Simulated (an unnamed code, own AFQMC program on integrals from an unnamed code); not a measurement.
**WF (quartet): AFQMC on the coupled-cluster ladder at distance W1–F2 = 1.459 Å, def2-SVP**

How near does AFQMC come to the top of the ladder for WF (quartet)?

Computed with the unnamed code, Gaussian basis, and an in-house AFQMC program on its integrals; all values are calculated. Level: def2-SVP, frozen cores.

Plan: PBE (unrestricted); r2SCAN (unrestricted); PBE0 (unrestricted); B3LYP (unrestricted); wB97M-V (unrestricted); B2PLYP (unrestricted); CCSD(T) on UHF; Phaseless AFQMC, CISD trial on UHF; Phaseless AFQMC, single-determinant trial on UHF; Free-projection AFQMC, CISD trial on UHF.

5 further runs of the same task are left out: 1 for a known fault of the program, 4 that didn't finish. Runs told in other sessions of the task aren't counted.

**1. The system**

The geometry derives from a PBE0/def2-TZVP stationary point (not a proven minimum). One bond is set to the value named and the two fragments are kept rigid. No spin-orbit coupling is included. Elements past krypton take def2 core potentials.

2 atoms, charge 0, spin multiplicity 4.

Atoms are counted from 1 here; the program's logs count them from 0.

Bond lengths: W1–F2 1.459 Å.

**2. PBE (unrestricted)**

in.yaml reads:

```yaml
crystal:
  periodic: [false, false, false]
  atoms:
    - {symbol: W, position_ang: [0.000000, 0.000000, 0.000000]}
    - {symbol: F, position_ang: [0.000000, 0.000000, 1.459000]}
basis:
  gaussian: {orbitals: def2-SVP}
magnetization: {spin_polarized: true, initial_magnetization: 3}
hamiltonian: {xc: {name: PBE}}
output: {orbitals: {seedname: orbitals}}
```

On the command line:

```sh
> dft run in.yaml --threads 1 --pin off --events-out ev --progress --plain --max-ram 1382MiB
```

Log:

```text
Functional definition: PBE
  name "PBE"
  cite "Perdew, Burke & Ernzerhof, Phys. Rev. Lett. 77, 3865 (1996) doi:10.1103/PhysRevLett.77.3865"
  parent pbe
  parameter kappa = 0.804
  parameter beta = 0.06672455060314922
  exchange = pbe_x(kappa = kappa, mu = beta*pi^2/3)
  correlation = pbe_c(beta = beta)
455 factors; their error is unknown
mean field evaluation 1: about -4529.6304 eV, gradient 1.9e1 eV
mean field evaluation 2: about -4525.9209 eV, gradient 3.6e1 eV
mean field evaluation 4: about -4531.0600 eV, gradient 3.6e0 eV
mean field evaluation 8: about -4531.0920 eV, gradient 1.3e-1 eV
mean field evaluation 16: about -4531.0921 eV, gradient 2.4e-5 eV
mean field evaluation 32: about -4531.0921 eV, gradient 2.1e-6 eV
mean field evaluation 64: about -4529.1071 eV, gradient 7.2e0 eV
mean field -4531.09213428 eV, -166.5145646502 hartree, gradient 2.2e-5 eV, S^2 3.762046; 7 other end points of the search recorded, 0 dependent functions left out
reference -4531.09216673 eV, -166.5145658426 hartree; 13, 10 occupied and 33, 36 virtual orbitals, 455 factors
Total energy: -4531.09216673 eV, -166.5145658426 hartree
```

Wall time 5.5 s (1 thread of Intel Xeon 6975P-C (Granite Rapids), shared host).

From the report: ⟨S²⟩ of the determinant 3.762 (pure quartet: 3.75).

**3. r2SCAN (unrestricted)**

in.yaml: that of step 2 with these lines changed.

```diff
@@ -8,3 +8,2 @@
 magnetization: {spin_polarized: true, initial_magnetization: 3}
-hamiltonian: {xc: {name: PBE}}
-output: {orbitals: {seedname: orbitals}}
+hamiltonian: {xc: {name: r2SCAN}}
```

The command is unchanged.

Log:

```text
Functional definition: r2SCAN
  name "r2SCAN"
  cite "Furness, Kaplan, Ning, Perdew & Sun, J. Phys. Chem. Lett. 11, 8208 (2020) doi:10.1021/acs.jpclett.0c02405"
  cite "Furness, Kaplan, Ning, Perdew & Sun, J. Phys. Chem. Lett. 11, 9248 (2020) doi:10.1021/acs.jpclett.0c03077"
  parent r2scan
  parameter k0 = 0.174
  parameter k1 = 0.065
  parameter a1 = 4.9479
  exchange = r2scan_x(k0 = k0, k1 = k1, a1 = a1)
  correlation = r2scan_c
455 factors; their error is unknown
mean field evaluation 1: about -4530.9643 eV, gradient 1.7e1 eV
mean field evaluation 2: about -4529.7833 eV, gradient 2.7e1 eV
mean field evaluation 4: about -4532.2737 eV, gradient 1.9e0 eV
mean field evaluation 8: about -4532.2678 eV, gradient 1.6e-1 eV
mean field evaluation 16: about -4532.2681 eV, gradient 1.2e-4 eV
mean field evaluation 32: about -4532.2681 eV, gradient 3.3e-6 eV
mean field -4532.26813806 eV, -166.5577819920 hartree, gradient 1.2e-5 eV, S^2 3.783343; 6 other end points of the search recorded, 0 dependent functions left out
reference -4532.26815773 eV, -166.5577827150 hartree; 13, 10 occupied and 33, 36 virtual orbitals, 455 factors
Total energy: -4532.26815773 eV, -166.5577827150 hartree
```

Wall time 5.5 s (1 thread of Intel Xeon 6975P-C (Granite Rapids), shared host).

From the report: ⟨S²⟩ of the determinant 3.783 (pure quartet: 3.75).

**4. PBE0 (unrestricted)**

in.yaml: that of step 3 with these lines changed.

```diff
@@ -8,2 +8,3 @@
 magnetization: {spin_polarized: true, initial_magnetization: 3}
-hamiltonian: {xc: {name: r2SCAN}}
+hamiltonian: {xc: {name: PBE0}}
+output: {orbitals: {seedname: orbitals}}
```

The command is unchanged.

Log:

```text
Functional definition: PBE0
  name "PBE0"
  cite "Adamo & Barone, J. Chem. Phys. 110, 6158 (1999) doi:10.1063/1.478522"
  cite "Perdew, Burke & Ernzerhof, Phys. Rev. Lett. 77, 3865 (1996) doi:10.1103/PhysRevLett.77.3865"
  parent pbe
  parameter a = 0.25
  parameter kappa = 0.804
  parameter beta = 0.06672455060314922
  exchange = (1 - a)*pbe_x(kappa = kappa, mu = beta*pi^2/3) + a*exact_x
  correlation = pbe_c(beta = beta)
443 factors; integrals over basis functions are off by at most 9.4e-4 eV
mean field evaluation 1: about -4528.6601 eV, gradient 1.5e1 eV
mean field evaluation 2: about -4528.4042 eV, gradient 2.0e1 eV
mean field evaluation 4: about -4529.6431 eV, gradient 1.2e0 eV
mean field evaluation 8: about -4529.7459 eV, gradient 7.3e-2 eV
mean field evaluation 16: about -4529.7465 eV, gradient 2.3e-4 eV
mean field -4529.74647238 eV, -166.4651124876 hartree, gradient 4.6e-5 eV, S^2 3.766674; 3 other end points of the search recorded, 0 dependent functions left out
reference -4529.74649695 eV, -166.4651133903 hartree; 13, 10 occupied and 33, 36 virtual orbitals, 443 factors
Total energy: -4529.74649695 eV, -166.4651133903 hartree
```

It took 1.4 s on 1 thread of Intel Xeon 6975P-C (Granite Rapids), shared host.

From the report: ⟨S²⟩ of the determinant 3.767 (pure quartet: 3.75).

**5. B3LYP (unrestricted)**

in.yaml: that of step 4 with these lines changed.

```diff
@@ -8,3 +8,2 @@
 magnetization: {spin_polarized: true, initial_magnetization: 3}
-hamiltonian: {xc: {name: PBE0}}
-output: {orbitals: {seedname: orbitals}}
+hamiltonian: {xc: {name: B3LYP}}
```

Launched as before.

Log:

```text
Functional definition: B3LYP
  name "B3LYP"
  cite "Stephens, Devlin, Chabalowski & Frisch, J. Phys. Chem. 98, 11623 (1994) doi:10.1021/j100096a001"
  cite "Becke, Phys. Rev. A 38, 3098 (1988) doi:10.1103/PhysRevA.38.3098"
  cite "Lee, Yang & Parr, Phys. Rev. B 37, 785 (1988) doi:10.1103/PhysRevB.37.785"
  cite "Vosko, Wilk & Nusair, Can. J. Phys. 58, 1200 (1980) doi:10.1139/p80-159"
  parameter a0 = 0.2
  parameter ax = 0.72
  parameter ac = 0.81
  exchange = (1 - a0 - ax)*slater_x + ax*b88_x + a0*exact_x
  correlation = (1 - ac)*vwn_rpa_c + ac*lyp_c
443 factors; integrals over basis functions are off by at most 9.4e-4 eV
mean field evaluation 1: about -4532.0160 eV, gradient 1.7e1 eV
mean field evaluation 2: about -4531.0535 eV, gradient 2.6e1 eV
mean field evaluation 4: about -4533.1710 eV, gradient 1.3e0 eV
mean field evaluation 8: about -4533.2515 eV, gradient 3.6e-2 eV
mean field evaluation 16: about -4533.2516 eV, gradient 1.4e-4 eV
mean field -4533.25161177 eV, -166.5939239843 hartree, gradient 1.4e-5 eV, S^2 3.763583; 2 other end points of the search recorded, 0 dependent functions left out
reference -4533.25178429 eV, -166.5939303244 hartree; 13, 10 occupied and 33, 36 virtual orbitals, 443 factors
Total energy: -4533.25178429 eV, -166.5939303244 hartree
```

It took 2.4 s on 1 thread of Intel Xeon 6975P-C (Granite Rapids), shared host.

From the report: ⟨S²⟩ of the determinant 3.764 (pure quartet: 3.75).

**6. wB97M-V (unrestricted)**

in.yaml: that of step 5 with these lines changed.

```diff
@@ -8,2 +8,3 @@
 magnetization: {spin_polarized: true, initial_magnetization: 3}
-hamiltonian: {xc: {name: B3LYP}}
+hamiltonian: {xc: {name: wB97M-V}}
+output: {orbitals: {seedname: orbitals}}
```

The command is unchanged.

Log:

```text
Functional definition: wB97M-V
  name "wB97M-V"
  cite "Mardirossian & Head-Gordon, J. Chem. Phys. 144, 214110 (2016) doi:10.1063/1.4952647"
  cite "Becke, J. Chem. Phys. 107, 8554 (1997) doi:10.1063/1.475007"
  cite "Vydrov & Van Voorhis, J. Chem. Phys. 133, 244103 (2010) doi:10.1063/1.3521275"
  # Of w^i u^j: cxij and so on, Table III.
  parameter omega = 0.3/bohr
  parameter cx = 0.15
  parameter cx01 = 1.007
  parameter cx10 = 0.259
  parameter css00 = 0.443
  parameter css04 = -1.437
  parameter css10 = -4.535
  parameter css20 = -3.390
  parameter css43 = 4.278
  parameter cos00 = 1.000
  parameter cos10 = 1.358
  parameter cos20 = 2.924
  parameter cos21 = -8.812
  parameter cos60 = -1.390
  parameter cos61 = 9.142
  parameter b = 6.0
  parameter c = 0.01
  gx(w, u) = 1 - cx + cx01*u + cx10*w
  gss(w, u) = css00 + css04*u^4 + css10*w + css20*w^2 + css43*w^4*u^3
  gos(w, u) = cos00 + cos10*w + (cos20 + cos21*u)*w^2 + (cos60 + cos61*u)*w^6
  exchange = spin_sum(e_x_unif_sr(omega)*gx(b97_w, b97_u_x)) + cx*exact_x_sr(omega) + exact_x_lr(omega)
  correlation = spin_sum(e_c_pw_mod_same_spin*gss(b97_w, b97_u_same))
      + integral(e_c_pw_mod_opposite_spin*gos(b97_w_opposite, b97_u_opposite)) + vv10(b, c)
443 factors; integrals over basis functions are off by at most 9.4e-4 eV
97 factors; integrals over basis functions are off by at most 8.9e-4 eV
mean field evaluation 1: about -4528.6263 eV, gradient 1.3e1 eV
mean field evaluation 2: about -4528.8313 eV, gradient 1.4e1 eV
mean field evaluation 4: about -4529.4194 eV, gradient 7.8e-1 eV
mean field evaluation 8: about -4529.4895 eV, gradient 1.1e-1 eV
mean field evaluation 16: about -4529.4906 eV, gradient 2.2e-3 eV
mean field -4529.49056423 eV, -166.4557080366 hartree, gradient 1.9e-5 eV, S^2 3.765738; 1 other end points of the search recorded, 0 dependent functions left out
reference -4529.49059994 eV, -166.4557093488 hartree; 13, 10 occupied and 33, 36 virtual orbitals, 443 factors
Total energy: -4529.49059994 eV, -166.4557093488 hartree
```

Wall time 6.5 s (1 thread of Intel Xeon 6975P-C (Granite Rapids), shared host); peak memory 0.25 GiB.

From the report: ⟨S²⟩ of the determinant 3.766 (pure quartet: 3.75).

**7. B2PLYP (unrestricted)**

in.yaml: that of step 6 with these lines changed.

```diff
@@ -8,3 +8,3 @@
 magnetization: {spin_polarized: true, initial_magnetization: 3}
-hamiltonian: {xc: {name: wB97M-V}}
-output: {orbitals: {seedname: orbitals}}
+hamiltonian: {xc: {name: B2PLYP}}
+correlation: {electrons: outside_noble_gas}
```

The command is unchanged.

Log:

```text
Functional definition: B2PLYP
  name "B2PLYP"
  cite "Grimme, J. Chem. Phys. 124, 034108 (2006) doi:10.1063/1.2148954"
  cite "Becke, Phys. Rev. A 38, 3098 (1988) doi:10.1103/PhysRevA.38.3098"
  cite "Lee, Yang & Parr, Phys. Rev. B 37, 785 (1988) doi:10.1103/PhysRevB.37.785"
  parameter a = 0.53
  parameter c = 0.27
  exchange = (1 - a)*b88_x + a*exact_x
  correlation = (1 - c)*lyp_c + c*(mp2_os + mp2_ss)
443 factors; integrals over basis functions are off by at most 9.4e-4 eV
mean field evaluation 1: about -4521.3283 eV, gradient 1.4e1 eV
mean field evaluation 2: about -4521.3956 eV, gradient 1.4e1 eV
mean field evaluation 4: about -4522.2017 eV, gradient 2.8e0 eV
mean field evaluation 8: about -4522.2704 eV, gradient 1.2e-1 eV
mean field evaluation 16: about -4522.2712 eV, gradient 7.0e-4 eV
mean field evaluation 32: about -4522.2635 eV, gradient 5.6e-1 eV
mean field -4522.27115499 eV, -166.1903996406 hartree, gradient 2.9e-6 eV, S^2 3.775812; 4 other end points of the search recorded, 0 dependent functions left out
5 core orbitals not correlated: weight in the atoms' cores, before any rotation towards them, 0.832 or more for the frozen orbitals, at most 0.146 for the correlated occupied ones
reference -4522.27126352 eV, -166.1904036288 hartree; 8, 5 occupied and 33, 36 virtual orbitals, 443 factors
second order -9.69985391 eV of doubles, -0.00000000 eV of singles
Total energy: -4524.89022407 eV, -166.2866486540 hartree
```

Wall time 1.9 s (1 thread of Intel Xeon 6975P-C (Granite Rapids), shared host).

From the report: ⟨S²⟩ of the determinant 3.776 (pure quartet: 3.75).

[end of part 1 of 2]
